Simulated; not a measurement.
# B: from a guess to a relaxed structure, part 3 of 3

Where does this trial cell of B go when cell and atoms are let free?

DFT PBE, scalar-relativistic, plane waves, PAW.

## (5) Relaxation repeated from the relaxed cell

File input.yaml:

```yaml
crystal:
  lattice:
    - [2.9648038775, -6.4362888581, 0.0]
    - [2.9648038775, 6.4362888581, 0.0]
    - [0.0, 0.0, 2.8616032421]
  atoms:
    - { symbol: B, position: [0.3093220156, 0.3797470564, 0.25] }
    - { symbol: B, position: [0.3797470564, 0.3093220156, 0.75] }
    - { symbol: B, position: [0.5264607523, 0.9461451427, 0.25] }
    - { symbol: B, position: [0.7336800197, 0.2663199803, 0.25] }
    - { symbol: B, position: [0.3554201617, 0.6445798383, 0.25] }
    - { symbol: B, position: [0.2663199803, 0.7336800197, 0.75] }
    - { symbol: B, position: [0.4735392477, 0.0538548573, 0.75] }
    - { symbol: B, position: [0.6445798383, 0.3554201617, 0.75] }
    - { symbol: B, position: [0.6906779844, 0.6202529436, 0.75] }
    - { symbol: B, position: [0.9461451427, 0.5264607523, 0.75] }
    - { symbol: B, position: [0.0538548573, 0.4735392477, 0.25] }
    - { symbol: B, position: [0.6202529436, 0.6906779844, 0.25] }
basis:
  ecutwfc: 420
kpoints:
  mp_grid: { grid: [8, 8, 14] }
hamiltonian:
  xc: pbe
scf:
  occupations: { method: gaussian, width: 0.1 }
output:
  forces: true
  stress: true
  eigenvalues: true
relax:
  adjacent_minimum: "off"
  f_tol: 0.01
  max_steps: 80
  cell: { stress_tol: 0.05 }
```

Launch:

```console
$ dft run input.yaml --threads 1 --pin off --max-ram 2560MiB --backend cpu --events-out ev --progress --plain --runs-dir out
```

Output:

```text
Warning: RAYON_NUM_THREADS=1 ignored (pool sized by the plan → 1); use --threads N
Engine: dft, x86_64-unknown-linux-gnu
Pseudopotentials: kind: paw
Pseudopotential: B, paw, valence charge 3, recommended cutoff 420 eV (normal), B.paw
Functional definition: PBE
  parameter kappa = 0.804
  parameter beta = 0.06672455060314922
  exchange = pbe_x(kappa = kappa, mu = beta*pi^2/3)
  correlation = pbe_c(beta = beta)
Crystal: 12 atoms, lattice volume = 109.212 Å³
Basis set: ecut = 420 eV, 2117 PW (Γ), exchange–correlation on 96×96×40 points (8 copies of the dense FFT grid, shifted against one another)
Bands: 30, of which v1, the nominal top of the filled ones, is band 18 counted from 1 (17 counted from 0)
Symmetry: 8 space group operations
Space group: Cmcm (ITA 63), of the structure as read, at distance tolerance 4.8e-5 Å
k-points: 168 of 896
Non-local potential: B, projectors of the file, l = 0: 2, l = 1: 2, l = 2: 1
PAW form: soft (Blöchl's): semilocal exchange-correlation on the pseudo side does not see the compensation charge
PAW one-centre angular grid: B, 110 points (default); XC on 64 Gauss nodes
Initial density: superposition of atomic densities (neutral atoms: chi_scale 0, normalization atom), corrected by the library's trained network
Initial wavefunctions: pseudopotential atomic-orbital guess
Functional: x = pbe(κ = 0.804, μ = 0.2195149727645171), c = pbe(β = 0.06672455060314922)
SCF iter   1: F=—  HF=-1864.853567 eV  |F-HF|=—  |Δ(HF+E_count)|=         —  Δρ=8.68e-3  dr2=1.27e-1  ethr=1.77e-3  ⟨swp⟩=7.5  Hψ=28174  notcnv=0  defer=303
preconditioner: auto → LDOS  [metal: Δε(μ)=0.005 eV  Ē_g=11.225 eV  σ=0.100 eV  W_gap=0.03  n_scr=16 (ndim 8)  ℏωp=21.3 eV  f_vac=0.048  D(μ)=1.44/eV (n_scr^D=6)  β→1.0]
SCF iter   2: F=—  HF=-1864.835064 eV  |F-HF|=—  |Δ(HF+E_count)|=   1.85e-2  Δρ=2.84e-3  dr2=2.20e-2  ethr=3.52e-4  ⟨swp⟩=2.5  Hψ=9209  notcnv=0  defer=1032
SCF iter   3: F=—  HF=-1864.829963 eV  |F-HF|=—  |Δ(HF+E_count)|=   5.10e-3  Δρ=5.90e-4  dr2=1.08e-3  ethr=6.10e-5  ⟨swp⟩=2.0  Hψ=5887  notcnv=0  defer=1032
SCF iter   4: F=—  HF=-1864.829639 eV  |F-HF|=—  |Δ(HF+E_count)|=   3.24e-4  Δρ=1.16e-4  dr2=2.17e-5  ethr=3.00e-6  ⟨swp⟩=2.0  Hψ=6577  notcnv=0  defer=1032
SCF iter   5: F=—  HF=-1864.829640 eV  |F-HF|=—  |Δ(HF+E_count)|=   7.78e-7  Δρ=2.24e-5  dr2=6.73e-7  ethr=6.03e-8  ⟨swp⟩=2.0  Hψ=6898  notcnv=0  defer=951
SCF iter   6: F=-1864.829641 eV  HF=-1864.829640 eV  |F-HF|=3.69e-8  |Δ(HF+E_count)|=   5.26e-7  Δρ=4.53e-6  dr2=2.03e-8  ethr=2.78e-10  ⟨swp⟩=12.0  Hψ=29609  notcnv=0
SCF 1 converged in 6 iterations: F = -1864.829641 eV  dr2 = 2.03e-8
relax step   1: F+E_penalty+E_count = -1864.82964052 eV  Δ(F+E_penalty+E_count) = +0.000e0 eV  max|allowed force component| = 2.130e-3 eV/Å  Δτ_max = 0.0000 Å  P = +0.005 GPa  Ω = 109.212 Å³  (6 SCF iters, dr2 threshold 1.00e-7 eV, accepted)
Initial density: handed on by an earlier stage of this run
Initial wavefunctions: pseudopotential atomic-orbital guess (no wavefunctions were taken with the density)
iter 1 solved again at ethr=1.40e-7 eV; its pass at ethr=3.10e-3 eV (dr2=5.03e-5 eV) is discarded
SCF iter   1: F=—  HF=-1864.829641 eV  |F-HF|=—  |Δ(HF+E_count)|=         —  Δρ=4.60e-6  dr2=2.22e-8  ethr=1.40e-7  ⟨swp⟩=3.6  Hψ=43258  notcnv=0
eigensolver tolerance schedule: the retry pair's looser diagonalisation over-reported the residual by 2262.85 of it (diagonalisation noise at 0.11 of the residual, at the tolerance the schedule requests for it); recorded, not acted on — ethr = c·dr2/N_el stays at c = 1.0e-1
preconditioner: auto → LDOS  [metal: Δε(μ)=0.019 eV  Ē_g=11.215 eV  σ=0.100 eV  W_gap=0.11  n_scr=16 (ndim 8)  ℏωp=21.3 eV  f_vac=0.053  D(μ)=1.52/eV (n_scr^D=6)  β→1.0]
SCF iter   2: F=—  HF=-1864.829641 eV  |F-HF|=—  |Δ(HF+E_count)|=   6.37e-7  Δρ=1.14e-6  dr2=1.39e-9  ethr=6.17e-11  ⟨swp⟩=3.0  Hψ=10385  notcnv=0
SCF iter   3: F=—  HF=-1864.829641 eV  |F-HF|=—  |Δ(HF+E_count)|=   1.10e-9  Δρ=4.54e-7  dr2=3.73e-10  ethr=1.00e-12  ⟨swp⟩=9.4  Hψ=24443  notcnv=0
SCF iter   4: F=-1864.829641 eV  HF=-1864.829641 eV  |F-HF|=4.55e-12  |Δ(HF+E_count)|=  9.39e-11  Δρ=5.65e-8  dr2=8.39e-12  ethr=1.00e-12  ⟨swp⟩=5.0  Hψ=16523  notcnv=0
SCF 2 converged in 4 iterations: F = -1864.829641 eV  dr2 = 8.39e-12
relax step   2: F+E_penalty+E_count = -1864.82964053 eV  Δ(F+E_penalty+E_count) = -5.879e-9 eV  max|allowed force component| = 2.116e-3 eV/Å  Δτ_max = 0.0000 Å  P = +0.005 GPa  Ω = 109.212 Å³  stress off target by 3.79e-2 GPa  SCF on the basis re-selected at this cell (its energy is not comparable with the rows above)  (4 SCF iters)
basis re-selected at this cell: Δ(F+E_penalty+E_count) = -5.879e-9 eV, ΔP = +0.000 GPa vs the last step (what re-selecting the basis moved, of the pressure what is left beyond the Pulay correction that the steps carried, after the strain that the cell walked since its last selection, with what the two solves' SCF thresholds leave and, on support functions, any second-order correction that the steps lacked; it is no measure of the basis error at this ecutwfc). This SCF's stress stands 3.79e-2 GPa from its target on what of the cell is left free (relax.cell.stress_tol is 5.00e-2 GPa) and its largest allowed force component is 2.12e-3 eV/Å (relax.f_tol is 1.00e-2 eV/Å): within both
SCF converged after 4 iterations
Free energy (F): -1864.829641 eV
Harris-Foulkes:  -1864.829641 eV  (|F-HF|=4.55e-12)
Internal energy: -1864.822025 eV  (E = F + TS)
E sigma→0 (E₀):  -1864.825833 eV
Entropy (-TS):   -0.007616 eV (-0.635 meV/atom)
Fermi energy:    6.535763 eV
--- Per-component energies (eV) ---
  E_band       = -0.096937
  E_kinetic    = 583.442792
  E_local      = -840.484392  (includes V_loc(G=0)·N_el)
  E_nonlocal   = 140.356511
  E_hartree    = 301.342358
  E_xc         = -382.907046
  E_vxc        = -453.898286  (∫ρ·V_xc dr)
  E_paw        = -943.339145  (= ΣΔE_a)
  E_vpaw       = -32.198195  (= ΣTr[D̂ρ^β])
  E_aug_tail   = -0.000031  (compensation charges beyond the density's cutoff)
  E_ewald      = -723.233071
  E_smearing   = -0.007616  (= −TS)
  E_closure    = 0.000000  (closes the sum)
  Σ components = -1864.829641   (vs F -1864.829641, Δ=0.00e0)
--- Forces (eV/Å), atoms counted from 1 ---
  atom   1  B     -0.00211623    -0.00202103     0.00000000
  atom   2  B     -0.00211623     0.00202103    -0.00000000
  atom   3  B     -0.00158848     0.00090008    -0.00000000
  atom   4  B      0.00000000     0.00170352     0.00000000
  atom   5  B      0.00000000    -0.00044743     0.00000000
  atom   6  B     -0.00000000    -0.00170352    -0.00000000
  atom   7  B      0.00158848    -0.00090008     0.00000000
  atom   8  B     -0.00000000     0.00044743    -0.00000000
  atom   9  B      0.00211623     0.00202103     0.00000000
  atom  10  B     -0.00158848    -0.00090008    -0.00000000
  atom  11  B      0.00158848     0.00090008     0.00000000
  atom  12  B      0.00211623    -0.00202103     0.00000000
  max |Σ_I F_I| component: 1.30e-17 eV/Å
--- Stress (GPa, compression-positive) ---
        0.008589      -0.000000      -0.000000
       -0.000000       0.037893       0.000000
       -0.000000       0.000000      -0.030255
  P = ⅓ Tr σ = 0.0054 GPa (0.054 kbar)
--- Band table (eV; the first three rows and the last of 168) ---
  k-point 0: bands = ["-9.1390", "-6.8429", "-6.5714", "-5.7621", "-2.6732", "-2.3728", "0.0011", "0.6221", "1.4938", "1.7521", "2.1637", "2.5141", "3.5967", "4.2380", "4.9055", "5.4886", "5.7659", "7.9723", "8.4585", "9.2497", "9.3786", "10.3642", "10.5514", "11.1767", "11.4977", "11.9269", "12.4351", "12.5019", "12.6625", "12.8289"]
  k-point 1: bands = ["-9.0680", "-6.7746", "-6.5019", "-5.6923", "-2.6151", "-2.3079", "0.0270", "0.6735", "1.5143", "1.6897", "1.8072", "2.5788", "3.5556", "4.1808", "4.5175", "5.0033", "5.4001", "7.6602", "8.4615", "9.2685", "9.3907", "10.8902", "10.8985", "11.1689", "11.3944", "12.3549", "12.4334", "12.5784", "12.6622", "12.8623"]
  k-point 2: bands = ["-8.8552", "-6.5709", "-6.2939", "-5.4828", "-2.4492", "-2.1145", "0.0739", "0.6738", "0.8191", "1.5656", "1.7724", "2.7532", "3.2115", "3.6909", "3.9351", "4.0599", "4.8763", "6.9005", "8.3037", "9.1851", "9.3577", "10.4933", "11.4940", "11.5085", "12.2228", "12.3277", "12.3526", "12.5470", "13.2367", "14.0062"]
  k-point 167: bands = ["-5.6716", "-5.6716", "-4.2410", "-4.2410", "-2.4201", "-2.4201", "-2.0762", "-2.0762", "0.6343", "0.6343", "0.8124", "0.8124", "2.6899", "2.6899", "2.7071", "2.7071", "5.3358", "5.3358", "6.9763", "6.9763", "8.0883", "8.0883", "11.4247", "11.4247", "12.4947", "12.4947", "12.8466", "12.8466", "13.2587", "13.2587"]
--- Relaxed structure (1 steps of the walk, 1 accepted, 1 SCFs on fresh bases) ---
  F+E_penalty+E_count = -1864.82964053 eV   max|allowed force component| = 2.116e-3 eV/Å   (the final SCF, on the basis selected at the relaxed cell)
  cell:  # Å, volume = 109.2121 Å³
    - [2.9648038775, -6.4362888581, 0.0]
    - [2.9648038775, 6.4362888581, 0.0]
    - [0.0, 0.0, 2.8616032421]
  atoms:
    - { symbol: B, position: [0.30932201560000006, 0.37974705640000006, 0.25000000000000006] }
    - { symbol: B, position: [0.37974705640000006, 0.30932201560000006, 0.7500000000000002] }
    - { symbol: B, position: [0.5264607523, 0.9461451427000003, 0.25000000000000006] }
    - { symbol: B, position: [0.7336800197000001, 0.2663199802999999, 0.25000000000000006] }
    - { symbol: B, position: [0.35542016169999996, 0.6445798383000001, 0.25000000000000006] }
    - { symbol: B, position: [0.2663199802999999, 0.7336800197000001, 0.7500000000000002] }
    - { symbol: B, position: [0.4735392477, 0.05385485729999992, 0.7500000000000002] }
    - { symbol: B, position: [0.6445798383000001, 0.35542016169999996, 0.7500000000000002] }
    - { symbol: B, position: [0.6906779844000001, 0.6202529436, 0.7500000000000002] }
    - { symbol: B, position: [0.9461451427000003, 0.5264607523, 0.7500000000000002] }
    - { symbol: B, position: [0.05385485729999992, 0.4735392477, 0.25000000000000006] }
    - { symbol: B, position: [0.6202529436, 0.6906779844000001, 0.25000000000000006] }
```

It took 39 s on 1 thread of Intel Xeon 6975P-C (Granite Rapids), shared host; peak memory 0.72 GiB.

Relaxation path:

| step | E - E(step 1) (eV/cell) | largest force component (eV/Å) | pressure (GPa) | volume (Å³) |
| --- | --- | --- | --- | --- |
| 1 | 0.0000 | 0.0021 | 0.01 | 109.21 |
| 2 | 0.0000 | 0.0021 | 0.01 | 109.21 |

Step 1 is the start. Step 2 repeats the geometry before it on a plane-wave basis chosen anew for that cell, so its energy need not be comparable with the rows above.

Lengths and angles in the start's conventional setting:

|  | before | after | change |
| --- | --- | --- | --- |
| a (Å) | 5.930 | 5.930 | 0.0 % |
| b (Å) | 12.873 | 12.873 | 0.0 % |
| c (Å) | 2.862 | 2.862 | 0.0 % |
| volume (Å³/atom) | 9.10 | 9.10 | 0.0 % |
| shortest distance (Å) | 1.634 | 1.634 | 0.0 % |
| space group (0.01 Å) | Cmcm | Cmcm | same |

The run keeps the 8 symmetry operations of the start, so it could not have lowered the symmetry.

## (6) What came out

The summary covers parts 1 to 3. Changes of volume or cell count from the first structure of part 1.

```
                              quantity                                                                       value
symmetry at the end (tolerance 0.05 Å)                                                   space group Cmcm (No. 63)
                     conventional cell  a = 5.930 Å, b = 12.873 Å, c = 2.862 Å, α = 90.00°, β = 90.00°, γ = 90.00°
                                volume                                                                9.10 Å³/atom
        energy over the standard state                                                               +0.51 eV/atom
                       gap on the mesh                                                                none (metal)
```

The space group Cmcm (No. 63) is kept, and the volume per atom grows by 11.3 % from the first guess. It lies above the element's standard state, so it is metastable at best. No finished test with a distortion of lower symmetry is shown, so the end may be a saddle point.
